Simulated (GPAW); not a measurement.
Crystal: CoW3.

```
CELL_PARAMETERS angstrom
3.90735 0.00000 0.00000
0.00000 3.90735 0.00000
0.00000 0.00000 3.90735
ATOMIC_POSITIONS crystal
W 0.50000 0.50000 0.00000
W 0.50000 0.00000 0.50000
W 0.00000 0.50000 0.50000
Co 0.00000 0.00000 0.00000
```

The cell comes from a database or a generator and needn't be the stable form of this composition.

| Property | Result |
| --- | --- |
| Program | GPAW 26.7.0 |
| Task | relaxation of cell and atoms |
| Functional | PBEsol |
| Dispersion | D3 |
| Potentials or basis | PAW data sets generated in the run's folder for this functional |
| Cutoff | 600 eV |
| Basis | pw |
| k mesh | 5 × 5 × 5 |
| Occupations | fermi-dirac, width 0.05 eV |
| Spin | collinear spin, ferromagnetic start |
| Starting moments | [0.0, 0.0, 0.0, 2.0] μB |

At the start: pressure -16.2 GPa; volume 14.91 Å³/atom.

Q: Where does the relaxation end?

A: Over 4 steps the energy falls by 43.9 meV/atom and the volume is 14.05 Å³/atom (-5.8 %); space group Pm-3m (No. 221, to 0.05 Å); moment 0.85 μB per cell.

The path:
| step | energy change (eV) | largest force (eV/Å) | pressure (GPa) | volume (Å³) |
| --- | --- | --- | --- | --- |
| 1 | 0.0000 | 0.0000 | -16.19 | 59.66 |
| 2 | -0.0827 | 0.0000 | -12.27 | 58.70 |
| 3 | -0.1742 | 0.0000 | 1.24 | 55.98 |
| 4 | -0.1756 | 0.0000 | -0.07 | 56.21 |

Final structure:
```yaml
crystal:
  lattice:
    - [3.83073, 0.00000, 0.00000]
    - [0.00000, 3.83073, 0.00000]
    - [0.00000, 0.00000, 3.83073]
  atoms:
    - { symbol: W, position: [0.50000, 0.50000, 0.00000] }
    - { symbol: W, position: [0.50000, 0.00000, 0.50000] }
    - { symbol: W, position: [0.00000, 0.50000, 0.50000] }
    - { symbol: Co, position: [0.00000, 0.00000, 0.00000] }
```

Caveat: each step starts from the last one's moments, so a moment once lost doesn't come back; the real-space grid changes only in steps as the cell moves; pairwise dispersion overbinds metals, which lowers pressure and volume.

Timing: the PBEsol+D3 cell relaxation behind this (4 atoms in its input) took 4.1 min of wall time on one thread of Arm Neoverse V1. The host was shared with other jobs.
